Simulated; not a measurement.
# C2H6BCl3O: single points with varied inputs, part 2 of 2

Gaussian basis; the settings change from run to run. The steps go on from the part before.

## 8. HSE06/aug-cc-pVTZ

Set apart from the defaults: D4 dispersion.

The input, in.yaml:

```yaml
crystal:
  periodic: [false, false, false]
  atoms:
    - {symbol: C, position_ang: [0.783264, 0.842763, 0.855770]}
    - {symbol: O, position_ang: [0.314312, 0.020218, -0.234356]}
    - {symbol: C, position_ang: [0.386428, -1.379766, 0.111594]}
    - {symbol: B, position_ang: [-1.038079, 0.510406, -0.976381]}
    - {symbol: Cl, position_ang: [-0.733811, 2.229593, -1.466658]}
    - {symbol: Cl, position_ang: [-2.364340, 0.333687, 0.266339]}
    - {symbol: Cl, position_ang: [-1.239288, -0.586370, -2.406432]}
    - {symbol: H, position_ang: [1.801592, 0.529667, 1.079619]}
    - {symbol: H, position_ang: [0.760513, 1.870999, 0.512224]}
    - {symbol: H, position_ang: [0.127822, 0.707350, 1.716943]}
    - {symbol: H, position_ang: [0.084451, -1.941131, -0.765594]}
    - {symbol: H, position_ang: [-0.283754, -1.578832, 0.948747]}
    - {symbol: H, position_ang: [1.421392, -1.593284, 0.373085]}
basis:
  gaussian: {orbitals: aug-cc-pVTZ}
hamiltonian: {xc: {name: HSE06}, dispersion: d4}
output: {forces: true}
```

On the command line:

```console
$ dft run in.yaml --threads 4 --pin off --events-out ev --progress --plain --max-ram 11315MiB
```

The program printed, shortened:

```text
Functional definition: HSE06
  name "HSE06"
  cite "Heyd, Scuseria & Ernzerhof, J. Chem. Phys. 118, 8207 (2003) doi:10.1063/1.1564060"
  cite "Krukau, Vydrov, Izmaylov & Scuseria, J. Chem. Phys. 125, 224106 (2006) doi:10.1063/1.2404663"
  cite "Heyd & Scuseria, J. Chem. Phys. 120, 7274 (2004) doi:10.1063/1.1668634"
  cite "Ernzerhof & Perdew, J. Chem. Phys. 109, 3313 (1998) doi:10.1063/1.476928"
  cite "Perdew, Burke & Ernzerhof, Phys. Rev. Lett. 77, 3865 (1996) doi:10.1103/PhysRevLett.77.3865"
  parent pbe
[...]
  # The whole range is PBE's own exchange, as in plane waves. The composition of these papers is wPBEh.
[...]
2360 factors; their error is unknown
170 factors; integrals over basis functions are off by at most 9.3e-7 eV
[...]
Atom 3 at    -1.038079     0.510406    -0.976381 Å, force     0.072883    -0.027253     0.042193 eV/Å
Atom 4 at    -0.733811     2.229593    -1.466658 Å, force     0.009531     0.067284    -0.018973 eV/Å
Atom 5 at    -2.364340     0.333687     0.266339 Å, force    -0.056567    -0.004200     0.042715 eV/Å
Atom 6 at    -1.239288    -0.586370    -2.406432 Å, force    -0.010050    -0.042225    -0.055587 eV/Å
Atom 7 at     1.801592     0.529667     1.079619 Å, force    -0.018659     0.001543    -0.006587 eV/Å
Atom 8 at     0.760513     1.870999     0.512224 Å, force     0.003598    -0.015429     0.004278 eV/Å
Atom 9 at     0.127822     0.707350     1.716943 Å, force     0.011113    -0.000777    -0.013820 eV/Å
Atom 10 at     0.084451    -1.941131    -0.765594 Å, force     0.007435     0.007996     0.012139 eV/Å
Atom 11 at    -0.283754    -1.578832     0.948747 Å, force     0.012500     0.005282    -0.011654 eV/Å
Atom 12 at     1.421392    -1.593284     0.373085 Å, force    -0.017365     0.008478    -0.004560 eV/Å
Dipole moment:     0.902386    -0.416231     0.761034 e Å
```

Wall time 24 s (4 threads of Arm Neoverse V2, shared host); peak memory 3.7 GiB.

Largest force 0.089 eV/Å, dipole 6.01 D.

## 9. B3LYP5/x2c-TZVPPall

Options: unrestricted orbitals, atoms shaken by 0.15 Å, density fitting with def2-universal-jkfit.

The input, in.yaml:

```yaml
crystal:
  periodic: [false, false, false]
  atoms:
    - {symbol: C, position_ang: [0.921945, 0.923481, 0.750792]}
    - {symbol: O, position_ang: [0.267096, -0.144409, -0.313436]}
    - {symbol: C, position_ang: [0.275245, -1.346869, 0.114584]}
    - {symbol: B, position_ang: [-1.332990, 0.785102, -1.019971]}
    - {symbol: Cl, position_ang: [-0.725793, 2.115284, -1.434692]}
    - {symbol: Cl, position_ang: [-2.834524, 0.224811, 0.288359]}
    - {symbol: Cl, position_ang: [-1.367274, -0.415602, -2.391091]}
    - {symbol: H, position_ang: [1.744348, 0.507694, 0.803457]}
    - {symbol: H, position_ang: [0.667758, 1.947319, 0.404004]}
    - {symbol: H, position_ang: [0.059618, 0.481758, 1.636763]}
    - {symbol: H, position_ang: [0.196299, -1.864313, -0.741667]}
    - {symbol: H, position_ang: [-0.441224, -1.472430, 1.026667]}
    - {symbol: H, position_ang: [1.169158, -1.435697, 0.112797]}
basis:
  gaussian: {orbitals: x2c-TZVPPall, fitting: {mean_field: def2-universal-jkfit}}
magnetization: {spin_polarized: true, initial_magnetization: 0}
hamiltonian: {xc: {name: B3LYP5}}
```

Launched as before.

The program printed, shortened:

```text
Functional definition: B3LYP5
  name "B3LYP5"
  cite "Stephens, Devlin, Chabalowski & Frisch, J. Phys. Chem. 98, 11623 (1994) doi:10.1021/j100096a001"
  cite "Becke, Phys. Rev. A 38, 3098 (1988) doi:10.1103/PhysRevA.38.3098"
  cite "Lee, Yang & Parr, Phys. Rev. B 37, 785 (1988) doi:10.1103/PhysRevB.37.785"
  cite "Vosko, Wilk & Nusair, Can. J. Phys. 58, 1200 (1980) doi:10.1139/p80-159"
[...]
794 factors; integrals over basis functions are off by at most 1.4e0 eV
[...]
mean field -42574.18061098 eV, -1564.5722796375 hartree, gradient 1.6e-5 eV, S^2 0.000000; 0 other end points of the search recorded, 0 dependent functions left out
reference -42574.18091113 eV, -1564.5722906677 hartree; 41, 41 occupied and 293, 293 virtual orbitals, 794 factors
Total energy: -42574.18091113 eV, -1564.5722906677 hartree
Relativity: scalar
```

It took 9 s on 4 threads of Arm Neoverse V2, shared host; peak memory 0.95 GiB.

⟨S²⟩ 0.000.

## 10. wB97X-V/def2-TZVP

Options: relativity set to none, high accuracy.

The input, in.yaml:

```yaml
crystal:
  periodic: [false, false, false]
  atoms:
    - {symbol: C, position_ang: [0.783264, 0.842763, 0.855770]}
    - {symbol: O, position_ang: [0.314312, 0.020218, -0.234356]}
    - {symbol: C, position_ang: [0.386428, -1.379766, 0.111594]}
    - {symbol: B, position_ang: [-1.038079, 0.510406, -0.976381]}
    - {symbol: Cl, position_ang: [-0.733811, 2.229593, -1.466658]}
    - {symbol: Cl, position_ang: [-2.364340, 0.333687, 0.266339]}
    - {symbol: Cl, position_ang: [-1.239288, -0.586370, -2.406432]}
    - {symbol: H, position_ang: [1.801592, 0.529667, 1.079619]}
    - {symbol: H, position_ang: [0.760513, 1.870999, 0.512224]}
    - {symbol: H, position_ang: [0.127822, 0.707350, 1.716943]}
    - {symbol: H, position_ang: [0.084451, -1.941131, -0.765594]}
    - {symbol: H, position_ang: [-0.283754, -1.578832, 0.948747]}
    - {symbol: H, position_ang: [1.421392, -1.593284, 0.373085]}
basis:
  gaussian: {orbitals: def2-TZVP}
hamiltonian: {xc: {name: wB97X-V}, pseudopotentials: {relativity: none}}
accuracy: high
```

The command is unchanged.

The program printed, shortened:

```text
Functional definition: wB97X-V
  name "wB97X-V"
  cite "Mardirossian & Head-Gordon, Phys. Chem. Chem. Phys. 16, 9904 (2014) doi:10.1039/C3CP54374A"
  cite "Becke, J. Chem. Phys. 107, 8554 (1997) doi:10.1063/1.475007"
  cite "Vydrov & Van Voorhis, J. Chem. Phys. 133, 244103 (2010) doi:10.1063/1.3521275"
[...]
      + integral(e_c_pw_opposite_spin*poly(b97_u_opposite, cos0, cos1)) + vv10(b, c)
4909 factors; integrals over basis functions are off by at most 2.2e-8 eV
589 factors; integrals over basis functions are off by at most 2.0e-9 eV
[...]
mean field -42462.55643691 eV, -1560.4701669020 hartree, gradient 9.7e-8 eV, S^2 0.000000; 0 other end points of the search recorded, 0 dependent functions left out
reference -42462.55643672 eV, -1560.4701668948 hartree; 41, 41 occupied and 230, 230 virtual orbitals, 4909 factors
Total energy: -42462.55643672 eV, -1560.4701668948 hartree
```

Run time: 59 s. Hardware: 4 threads of Arm Neoverse V2, shared host; peak memory 3 GiB.

## 11. All runs side by side

| level | charge | multiplicity | geometry | functions | energy (eV) | time |
| --- | --- | --- | --- | --- | --- | --- |
| revPBE/def2-TZVP | 0 | 1 | relaxed | 271 | -42460.565 | 3.4 s |
| wB97M-V/ANO-RCC-VTZP | 0 | 1 | shaken | 306 | -42581.455 | 43 s |
| B97M-V/def2-mTZVPP | 0 | 3 | relaxed | 192 | -42451.304 | 57 s |
| B3LYP/def2-SVP | 0 | 1 | shaken | 140 | -42451.725 | 2.5 s |
| BLYP/def2-SVPD | 0 | 1 | relaxed | 212 | -42450.032 | 1.2 s |
| CAM-B3LYP/6-31G | 1 | 2 | shaken | 87 | -42437.187 | 7 s |
| HSE06/aug-cc-pVTZ | 0 | 1 | relaxed | 472 | -42451.228 | 24 s |
| B3LYP5/x2c-TZVPPall | 0 | 1 | shaken | 334 | -42574.181 | 9 s |
| wB97X-V/def2-TZVP | 0 | 1 | relaxed | 271 | -42462.556 | 59 s |

## 12. What came out

The summary covers parts 1 to 2.

```
                                         quantity                    value
                                             runs                        9
                                         quickest    BLYP/def2-SVPD, 1.2 s
                                          slowest  wB97X-V/def2-TZVP, 59 s
spread of total energies, same state and geometry                  12.5 eV
                  dipole, same state and geometry           5.85 to 6.01 D
```

**Reading.** Run time spans a factor of 47, from BLYP/def2-SVPD to wB97X-V/def2-TZVP. The jobs differ in tasks and options as well as level. At the PBE0-D4/def2-TZVP geometry and in the same state, the sound runs without point charges leave forces up to 0.72 eV/Å (BLYP/def2-SVPD), against 10.4 eV/Å where the atoms were moved. At that geometry and state the dipole changes by 3 % between the lowest and highest value.
